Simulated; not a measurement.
# Al: energies, forces and stress near the listed structure

Aim: see how energy, forces, stress and gap of Al answer to further strains and shifts, swapped elements. Nothing is relaxed unless a step says so.

Computed with an electronic-structure code (DFT PBE, scalar-relativistic, plane waves, PAW, unless a step's input says otherwise).

### Step 1. Starting point

The structure is hexagonal, space group P6_3/mmc (No. 194). Conventional cell: a = 2.827 Å, b = 2.827 Å, c = 9.186 Å, α = 90.00°, β = 90.00°, γ = 120.00°. Al (site symmetry -3m) has 12 Al at 2.82 to 2.83 Å as nearest neighbours. Around Al (site symmetry -6m2) lie 12 Al at 2.82 to 2.83 Å.

As a file:

```cif
data_structure
_symmetry_space_group_name_H-M 'P6_3/mmc'
_symmetry_Int_Tables_number 194
_cell_length_a 2.8271
_cell_length_b 2.8271
_cell_length_c 9.1860
_cell_angle_alpha 90.000
_cell_angle_beta 90.000
_cell_angle_gamma 120.000
_cell_volume 63.58
loop_
_atom_site_label
_atom_site_type_symbol
_atom_site_symmetry_multiplicity
_atom_site_Wyckoff_symbol
_atom_site_fract_x
_atom_site_fract_y
_atom_site_fract_z
_atom_site_occupancy
Al1 Al 2 a 0.00000 0.00000 0.00000 1
Al2 Al 2 c 0.33333 0.66667 0.25000 1
```

The structure comes from the Materials Project (structure only).

### Step 2. One element swapped, cell strained: Al → Tl, first probe

Against the listed cell: Tl takes all sites of Al, and lengths are scaled by 1.119 as a first guess of the size; strain xx, yy, zz, yz, xz, xy = -1.2, -1.2, -2.7, +0.0, +0.0, +0.0 %.

File input.yaml:

```yaml
crystal:
  lattice:
    - [3.1262562587, 0.0, 0.0]
    - [-1.5631281293, 2.7074173387, 0.0]
    - [0.0, 0.0, 10.0039251287]
  atoms:
    - { symbol: Tl, position: [0.0, 0.0, 0.0] }
    - { symbol: Tl, position: [0.33333333, 0.66666667, 0.25] }
    - { symbol: Tl, position: [0.0, 0.0, 0.5] }
    - { symbol: Tl, position: [0.66666667, 0.33333333, 0.75] }
basis:
  ecutwfc: 420
kpoints:
  mp_grid: { grid: [6, 6, 2] }
hamiltonian:
  xc: pbe
scf:
  occupations: { method: gaussian, width: 0.1 }
output:
  forces: true
  stress: true
  eigenvalues: true
```

On the command line:

```sh
$ dft run input.yaml --threads 1 --pin off --max-ram 1331MiB --backend cpu --events-out ev --progress --plain --runs-dir out
```

Output:

```text
[... 29 lines left out ...]
SCF 1 converged in 6 iterations: F = -45774.031855 eV  dr2 = 1.08e-9
SCF converged after 6 iterations
Free energy (F): -45774.031855 eV
Harris-Foulkes:  -45774.031855 eV  (|F-HF|=3.20e-10)
Internal energy: -45774.018469 eV  (E = F + TS)
E sigma→0 (E₀):  -45774.025162 eV
Entropy (-TS):   -0.013386 eV (-3.347 meV/atom)
Fermi energy:    15.747142 eV
--- Per-component energies (eV) ---
  E_band       = 268.418301
  E_kinetic    = 1354.559786
  E_local      = -2772.060386  (includes V_loc(G=0)·N_el)
  E_nonlocal   = 1269.907578
  E_hartree    = 1045.722335
  E_xc         = -931.683833
  E_vxc        = -580.881738  (∫ρ·V_xc dr)
  E_paw        = -40659.147889  (= ΣΔE_a)
  E_vpaw       = -1094.551840  (= ΣTr[D̂ρ^β])
  E_aug_tail   = 0.000136  (compensation charges beyond the density's cutoff)
  E_ewald      = -5081.316195
  E_smearing   = -0.013386  (= −TS)
  E_closure    = 0.000000  (closes the sum)
  Σ components = -45774.031855   (vs F -45774.031855, Δ=0.00e0)
--- Forces (eV/Å), atoms counted from 1 ---
  atom   1  Tl    -0.00000000     0.00000000    -0.00000000
  atom   2  Tl     0.00000000     0.00000000     0.00000000
  atom   3  Tl    -0.00000000     0.00000000     0.00000000
  atom   4  Tl    -0.00000000    -0.00000000    -0.00000000
  max |Σ_I F_I| component: 9.25e-18 eV/Å
--- Stress (GPa, compression-positive) ---
       28.479465      -0.000000      -0.000000
       -0.000000      28.479465      -0.000000
       -0.000000      -0.000000      33.039215
  P = ⅓ Tr σ = 29.9994 GPa (299.994 kbar)
--- Band table (eV; the first three rows and the last of 14) ---
  k-point 0: bands = ["2.5850", "2.8920", "2.9391", "2.9886", "3.1864", "3.1864", "3.2395", "3.2395", "3.2731", "3.3546", "3.3546", "3.3960", "3.3960", "3.6592", "3.6592", "3.8975", "3.8975", "4.0093", "4.0093", "4.2802", "4.2802", "5.0177", "5.0448", "10.6554", "11.2028", "20.0050", "20.0250", "25.5820", "25.5820", "26.0055", "26.2395", "26.7870"]
  k-point 1: bands = ["2.6797", "2.6797", "3.1560", "3.1560", "3.2553", "3.2553", "3.2553", "3.2553", "3.3106", "3.3106", "3.3106", "3.3106", "3.5139", "3.5139", "3.7710", "3.7710", "3.7710", "3.7710", "4.1745", "4.1745", "4.1745", "4.1745", "7.5202", "7.5202", "15.1493", "15.1493", "25.1186", "25.1186", "25.9805", "25.9805", "25.9805", "25.9805"]
  k-point 2: bands = ["2.7643", "2.9828", "3.0096", "3.1319", "3.1627", "3.1856", "3.3150", "3.3559", "3.3786", "3.4321", "3.4527", "3.5507", "3.5917", "3.6186", "3.7019", "3.7803", "3.9036", "3.9249", "3.9535", "4.0109", "4.3056", "5.8358", "5.8729", "10.9954", "12.2239", "20.2185", "20.3524", "20.9104", "22.5063", "22.5711", "23.3478", "25.2982"]
  k-point 13: bands = ["2.7451", "2.7451", "2.9755", "2.9755", "3.2319", "3.2319", "3.3142", "3.3142", "3.4809", "3.4809", "3.5278", "3.5278", "3.7815", "3.7815", "3.8881", "3.8881", "4.2023", "4.2023", "4.2894", "4.2894", "11.3002", "11.3002", "11.3983", "11.3983", "13.6529", "13.6529", "15.6682", "15.6682", "16.6231", "16.6231", "16.7426", "16.7426"]
```

It took 4.9 s on 1 thread of an x86-64 CPU, shared host; peak memory 0.35 GiB.

### Step 3. One element swapped, cell strained: Al → Tl

input.yaml: that of step 2 with these lines changed.

```diff
@@ -13,3 +13,3 @@
 kpoints:
-  mp_grid: { grid: [6, 6, 2] }
+  mp_grid: { grid: [15, 15, 4] }
 hamiltonian:
@@ -22 +22,2 @@
   eigenvalues: true
+  populations: true
```

On the command line:

```sh
$ dft run input.yaml --threads 1 --pin off --max-ram 1331MiB --backend cpu --events-out ev --progress --plain --runs-dir out
```

Output:

```text
Warning: RAYON_NUM_THREADS=1 ignored (pool sized by the plan → 1); use --threads N
Engine: dft, x86_64-unknown-linux-gnu
Pseudopotentials: kind: paw
Pseudopotential: Tl, paw, valence charge 13, recommended cutoff 420 eV (normal), Tl.paw
Functional definition: PBE
  parameter kappa = 0.804
  parameter beta = 0.06672455060314922
  exchange = pbe_x(kappa = kappa, mu = beta*pi^2/3)
  correlation = pbe_c(beta = beta)
Crystal: 4 atoms, lattice volume = 84.674 Å³
Basis set: ecut = 420 eV, 1641 PW (Γ), exchange–correlation on 48×48×144 points (8 copies of the dense FFT grid, shifted against one another)
Bands: 32, of which v1, the nominal top of the filled ones, is band 26 counted from 1 (25 counted from 0)
Symmetry: 24 space group operations
Space group: P63/mmc (ITA 194), of the structure as read, at distance tolerance 4.4e-5 Å
k-points: 81 of 900
Non-local potential: Tl, projectors of the file, l = 0: 2, l = 1: 2, l = 2: 2, l = 3: 1
PAW form: soft (Blöchl's): semilocal exchange-correlation on the pseudo side does not see the compensation charge
PAW one-centre angular grid: Tl, 590 points (default); XC on 64 Gauss nodes
Initial density: superposition of atomic densities (neutral atoms: chi_scale 0, normalization atom), corrected by the library's trained network
Initial wavefunctions: pseudopotential atomic-orbital guess
Functional: x = pbe(κ = 0.804, μ = 0.2195149727645171), c = pbe(β = 0.06672455060314922)
SCF iter   1: F=—  HF=-45774.049783 eV  |F-HF|=—  |Δ(HF+E_count)|=         —  Δρ=1.28e-3  dr2=8.68e-4  ethr=1.77e-3  ⟨swp⟩=7.0  Hψ=12377  notcnv=0  defer=1
preconditioner: auto → Kerker (q_TF=auto, 2.515 Å⁻¹)  [metal: Δε(μ)=0.032 eV  Ē_g=14.426 eV  σ=0.100 eV  W_gap=0.17  n_scr=26 (ndim 8)  ℏωp=29.1 eV  f_vac=0.000  D(μ)=1.26/eV (n_scr^D=4)]
SCF iter   2: F=—  HF=-45774.050024 eV  |F-HF|=—  |Δ(HF+E_count)|=   2.41e-4  Δρ=7.12e-4  dr2=3.33e-4  ethr=1.67e-6  ⟨swp⟩=2.0  Hψ=4932  notcnv=0  defer=1
SCF iter   3: F=—  HF=-45774.050076 eV  |F-HF|=—  |Δ(HF+E_count)|=   5.17e-5  Δρ=1.18e-4  dr2=3.01e-5  ethr=6.40e-7  ⟨swp⟩=2.9  Hψ=4429  notcnv=0  defer=1
SCF iter   4: F=—  HF=-45774.050075 eV  |F-HF|=—  |Δ(HF+E_count)|=   7.67e-7  Δρ=3.00e-5  dr2=1.38e-6  ethr=5.79e-8  ⟨swp⟩=2.0  Hψ=2830  notcnv=0  defer=1
iter 5 did not close the SCF: its close was put off for the readings that it lacked (scf_convergence_deferred on its scf_iter line)
SCF iter   5: F=-45774.050075 eV  HF=-45774.050075 eV  |F-HF|=7.10e-8  |Δ(HF+E_count)|=   3.53e-7  Δρ=8.75e-6  dr2=9.40e-8  ethr=2.65e-9  ⟨swp⟩=2.9  Hψ=4539  notcnv=0  defer=1
SCF iter   6: F=-45774.050075 eV  HF=-45774.050075 eV  |F-HF|=2.04e-10  |Δ(HF+E_count)|=   1.90e-8  Δρ=2.67e-6  dr2=5.84e-9  ethr=1.81e-10  ⟨swp⟩=4.6  Hψ=10419  notcnv=0
SCF 1 converged in 6 iterations: F = -45774.050075 eV  dr2 = 5.84e-9
SCF converged after 6 iterations
Free energy (F): -45774.050075 eV
Harris-Foulkes:  -45774.050075 eV  (|F-HF|=2.04e-10)
Internal energy: -45774.043847 eV  (E = F + TS)
E sigma→0 (E₀):  -45774.046961 eV
Entropy (-TS):   -0.006228 eV (-1.557 meV/atom)
Fermi energy:    15.599216 eV
--- Per-component energies (eV) ---
  E_band       = 268.501500
  E_kinetic    = 1354.235118
  E_local      = -2771.773495  (includes V_loc(G=0)·N_el)
  E_nonlocal   = 1269.744326
  E_hartree    = 1045.442529
  E_xc         = -932.141097
  E_vxc        = -581.416487  (∫ρ·V_xc dr)
  E_paw        = -40658.235168  (= ΣΔE_a)
  E_vpaw       = -1093.171720  (= ΣTr[D̂ρ^β])
  E_aug_tail   = 0.000136  (compensation charges beyond the density's cutoff)
  E_ewald      = -5081.316195
  E_smearing   = -0.006228  (= −TS)
  E_closure    = -0.000000  (closes the sum)
  Σ components = -45774.050075   (vs F -45774.050075, Δ=0.00e0)
--- Forces (eV/Å), atoms counted from 1 ---
  atom   1  Tl    -0.00000000     0.00000000    -0.00000000
  atom   2  Tl     0.00000000     0.00000000    -0.00000000
  atom   3  Tl    -0.00000000     0.00000000     0.00000000
  atom   4  Tl     0.00000000    -0.00000000     0.00000000
  max |Σ_I F_I| component: 1.85e-17 eV/Å
--- Stress (GPa, compression-positive) ---
       29.463291      -0.000000       0.000000
       -0.000000      29.463291       0.000000
        0.000000       0.000000      31.577539
  P = ⅓ Tr σ = 30.1680 GPa (301.680 kbar)
--- Band table (eV; the first three rows and the last of 81) ---
  k-point 0: bands = ["2.5877", "2.9056", "2.9287", "2.9916", "3.1987", "3.1987", "3.2308", "3.2308", "3.2753", "3.3664", "3.3664", "3.3766", "3.3766", "3.6689", "3.6689", "3.8928", "3.8928", "4.0170", "4.0170", "4.2838", "4.2838", "5.0292", "5.0425", "10.6586", "11.2084", "20.0118", "20.0261", "25.5848", "25.5848", "26.0011", "26.2594", "26.7970"]
  k-point 1: bands = ["2.6122", "2.7888", "3.0475", "3.1100", "3.2191", "3.2191", "3.2462", "3.2462", "3.2580", "3.3380", "3.3380", "3.3474", "3.3474", "3.7032", "3.7032", "3.8468", "3.8468", "4.0791", "4.0791", "4.1515", "4.2553", "4.2553", "6.1632", "9.1062", "12.9642", "17.5169", "22.6030", "25.6892", "25.6892", "26.0704", "26.2799", "26.4132"]
  k-point 2: bands = ["2.6825", "2.6825", "3.1559", "3.1559", "3.2682", "3.2682", "3.2682", "3.2682", "3.2974", "3.2974", "3.2974", "3.2974", "3.5193", "3.5193", "3.7737", "3.7737", "3.7737", "3.7737", "4.1783", "4.1783", "4.1783", "4.1783", "7.5246", "7.5246", "15.1535", "15.1535", "25.1220", "25.1220", "25.9838", "25.9838", "25.9838", "25.9838"]
  k-point 80: bands = ["2.7525", "2.7525", "2.9734", "2.9734", "3.2395", "3.2395", "3.3240", "3.3240", "3.4890", "3.4890", "3.5134", "3.5134", "3.7754", "3.7754", "3.8950", "3.8950", "4.2038", "4.2038", "4.2926", "4.2926", "11.3090", "11.3090", "11.3918", "11.3918", "13.6592", "13.6592", "15.6601", "15.6601", "16.6206", "16.6206", "16.7558", "16.7558"]
--- Löwdin populations: 4 sites ---
  site symbol       q [e]
     0     Tl     12.9642
     1     Tl     12.9755
     2     Tl     12.9642
     3     Tl     12.9755
  spilling = 0.002319 (of n_electrons = 52.000000)
```

It took 25 s on 1 thread of an x86-64 CPU, shared host; peak memory 0.45 GiB.

By site:

```tsv
atom	Löwdin electrons
Tl1	12.96
Tl2	12.98
Tl3	12.96
Tl4	12.98
```

### Step 4. A change within a subgroup

What differs from the listed cell: strain xx, yy, zz, yz, xz, xy = +2.1, +1.1, +0.2, +0.2, +0.0, +0.0 %; atoms moved by 0.03 Å root mean square, at most 0.04 Å.

File input.yaml:

```yaml
crystal:
  lattice:
    - [2.8876330141, 0.0, 0.0]
    - [-1.443816507, 2.4749582487, 0.00381938]
    - [0.0, 0.0143301492, 9.2039976164]
  atoms:
    - { symbol: Al, position: [0.0, 0.0, 0.0] }
    - { symbol: Al, position: [0.3303954471, 0.6607909042, 0.245655012] }
    - { symbol: Al, position: [0.0, 0.0, 0.5] }
    - { symbol: Al, position: [0.6696045529, 0.3392090958, 0.754344988] }
basis:
  ecutwfc: 420
kpoints:
  mp_grid: { grid: [14, 14, 4] }
hamiltonian:
  xc: pbe
scf:
  occupations: { method: gaussian, width: 0.1 }
output:
  forces: true
  stress: true
  eigenvalues: true
  populations: true
```

On the command line:

```sh
$ dft run input.yaml --threads 1 --pin off --max-ram 1331MiB --backend cpu --events-out ev --progress --plain --runs-dir out
```

Output:

```text
Warning: RAYON_NUM_THREADS=1 ignored (pool sized by the plan → 1); use --threads N
Engine: dft, x86_64-unknown-linux-gnu
Pseudopotentials: kind: paw
Pseudopotential: Al, paw, valence charge 3, recommended cutoff 420 eV (normal), Al.paw
Functional definition: PBE
  parameter kappa = 0.804
  parameter beta = 0.06672455060314922
  exchange = pbe_x(kappa = kappa, mu = beta*pi^2/3)
  correlation = pbe_c(beta = beta)
Crystal: 4 atoms, lattice volume = 65.779 Å³
Basis set: ecut = 420 eV, 1263 PW (Γ), exchange–correlation on 40×40×128 points (8 copies of the dense FFT grid, shifted against one another)
Bands: 10, of which v1, the nominal top of the filled ones, is band 6 counted from 1 (5 counted from 0)
Symmetry: 4 space group operations
Space group: C2/m (ITA 12), of the structure as read, at distance tolerance 4.0e-5 Å
k-points: 219 of 784
Non-local potential: Al, projectors of the file, l = 0: 2, l = 1: 2, l = 2: 1
PAW form: soft (Blöchl's): semilocal exchange-correlation on the pseudo side does not see the compensation charge
PAW one-centre angular grid: Al, 110 points (default); XC on 64 Gauss nodes
Initial density: superposition of atomic densities (neutral atoms: chi_scale 0, normalization atom), corrected by the library's trained network
Initial wavefunctions: pseudopotential atomic-orbital guess
Functional: x = pbe(κ = 0.804, μ = 0.2195149727645171), c = pbe(β = 0.06672455060314922)
SCF iter   1: F=—  HF=-2149.939007 eV  |F-HF|=—  |Δ(HF+E_count)|=         —  Δρ=1.30e-3  dr2=2.96e-3  ethr=1.77e-3  ⟨swp⟩=7.0  Hψ=41165  notcnv=0  defer=25
automatic band count: the SCF goes on with 14 bands, as 10 were too few: the levels above may hold too much charge
preconditioner: auto → none  [metal: Δε(μ)=0.017 eV  Ē_g=8.901 eV  σ=0.100 eV  W_gap=0.09  n_scr=6 (ndim 8)  ℏωp=15.9 eV  f_vac=0.000  D(μ)=1.57/eV (n_scr^D=6)  sad-step TF]
SCF iter   2: F=—  HF=-2149.938899 eV  |F-HF|=—  |Δ(HF+E_count)|=   1.07e-4  Δρ=8.41e-4  dr2=1.67e-3  ethr=2.47e-5  ⟨swp⟩=1.0  Hψ=4822  notcnv=0  defer=41
SCF iter   3: F=—  HF=-2149.938808 eV  |F-HF|=—  |Δ(HF+E_count)|=   9.13e-5  Δρ=2.85e-4  dr2=8.48e-4  ethr=1.39e-5  ⟨swp⟩=1.5  Hψ=2750  notcnv=0  defer=41
SCF iter   4: F=—  HF=-2149.938734 eV  |F-HF|=—  |Δ(HF+E_count)|=   7.41e-5  Δρ=6.44e-5  dr2=1.29e-5  ethr=7.07e-6  ⟨swp⟩=1.0  Hψ=2589  notcnv=0  defer=41
SCF iter   5: F=—  HF=-2149.938763 eV  |F-HF|=—  |Δ(HF+E_count)|=   2.95e-5  Δρ=1.80e-5  dr2=1.13e-6  ethr=1.07e-7  ⟨swp⟩=1.1  Hψ=2612  notcnv=0  defer=41
SCF iter   6: F=-2149.938763 eV  HF=-2149.938763 eV  |F-HF|=1.14e-8  |Δ(HF+E_count)|=   7.97e-9  Δρ=2.95e-6  dr2=1.70e-8  ethr=8.33e-10  ⟨swp⟩=6.5  Hψ=14923  notcnv=0
SCF 1 converged in 6 iterations: F = -2149.938763 eV  dr2 = 1.70e-8
SCF converged after 6 iterations
Free energy (F): -2149.938763 eV
Harris-Foulkes:  -2149.938763 eV  (|F-HF|=1.14e-8)
Internal energy: -2149.930842 eV  (E = F + TS)
E sigma→0 (E₀):  -2149.934803 eV
Entropy (-TS):   -0.007921 eV (-1.980 meV/atom)
Fermi energy:    7.990260 eV
--- Per-component energies (eV) ---
  E_band       = 42.607628
  E_kinetic    = 91.264409
  E_local      = 39.473409  (includes V_loc(G=0)·N_el)
  E_nonlocal   = 41.395828
  E_hartree    = 0.539737
  E_xc         = -159.023357
  E_vxc        = -115.944276  (∫ρ·V_xc dr)
  E_paw        = -1869.368299  (= ΣΔE_a)
  E_vpaw       = -14.661262  (= ΣTr[D̂ρ^β])
  E_aug_tail   = -0.000009  (compensation charges beyond the density's cutoff)
  E_ewald      = -294.212561
  E_smearing   = -0.007921  (= −TS)
  E_closure    = 0.000000  (closes the sum)
  Σ components = -2149.938763   (vs F -2149.938763, Δ=0.00e0)
--- Forces (eV/Å), atoms counted from 1 ---
  atom   1  Al    -0.00000000     0.00000000     0.00000000
  atom   2  Al     0.00000000     0.02034590     0.19618066
  atom   3  Al     0.00000000     0.00000000     0.00000000
  atom   4  Al    -0.00000000    -0.02034590    -0.19618066
  max |Σ_I F_I| component: 0.00e0 eV/Å
--- Stress (GPa, compression-positive) ---
       -0.252255       0.000000      -0.000000
        0.000000       0.161709      -0.129893
       -0.000000      -0.129893       1.793500
  P = ⅓ Tr σ = 0.5677 GPa (5.677 kbar)
--- Band table (eV; the first three rows and the last of 219) ---
  k-point 0: bands = ["-3.1800", "-1.4372", "-1.4342", "3.4854", "3.8303", "11.7692", "11.7904", "18.2243", "18.4065", "18.4406", "18.6619", "19.4212", "19.6093", "19.6641"]
  k-point 1: bands = ["-3.0730", "-2.1893", "-0.4704", "2.0769", "5.4296", "9.4953", "14.2037", "18.3071", "18.4888", "18.5226", "18.7310", "19.0265", "19.1329", "19.2381"]
  k-point 2: bands = ["-2.8145", "-2.6637", "0.6393", "0.7681", "7.3222", "7.4243", "16.7097", "16.7169", "18.4905", "18.5970", "18.7111", "18.7501", "18.7956", "18.9019"]
  k-point 218: bands = ["1.3180", "2.1742", "3.8187", "5.9598", "6.5257", "7.0797", "7.8568", "8.4147", "9.0442", "9.9028", "10.4281", "11.4398", "12.9125", "13.7039"]
--- Löwdin populations: 4 sites ---
  site symbol       q [e]
     0     Al      2.9382
     1     Al      2.9724
     2     Al      2.9409
     3     Al      2.9724
  spilling = 0.014686 (of n_electrons = 12.000000)
```

Wall time 28 s (1 thread of an x86-64 CPU, shared host); peak memory 0.48 GiB.

By site:

```tsv
atom	Löwdin electrons
Al1	2.94
Al2	2.97
Al3	2.94
Al4	2.97
```

The Löwdin counts miss 0.18 of the 12 electrons, which the atomic orbitals do not span, so they are no charges.

Sizes of the forces (eV/Å): Al1 0.00, Al2 0.20, Al3 0.00, Al4 0.20.

### Step 5. Results

| step | case | energy (meV/atom) | pressure (GPa) | largest force (eV/Å) | gap on the mesh (eV) |
| --- | --- | --- | --- | --- | --- |
| 3 | one element swapped, cell strained: Al → Tl | n/a | 30.2 | 0.00 | 0.00 |
| 4 | a change within a subgroup | +0.0 | 0.6 | 0.20 | 0.00 |

Energies are counted from step 4, with the smearing taken to zero. Other atoms or functionals have another zero of energy (n/a). A gap of 0.00 means none on the mesh at this level.

**Reading.** Spin-orbit coupling is left out for Tl.
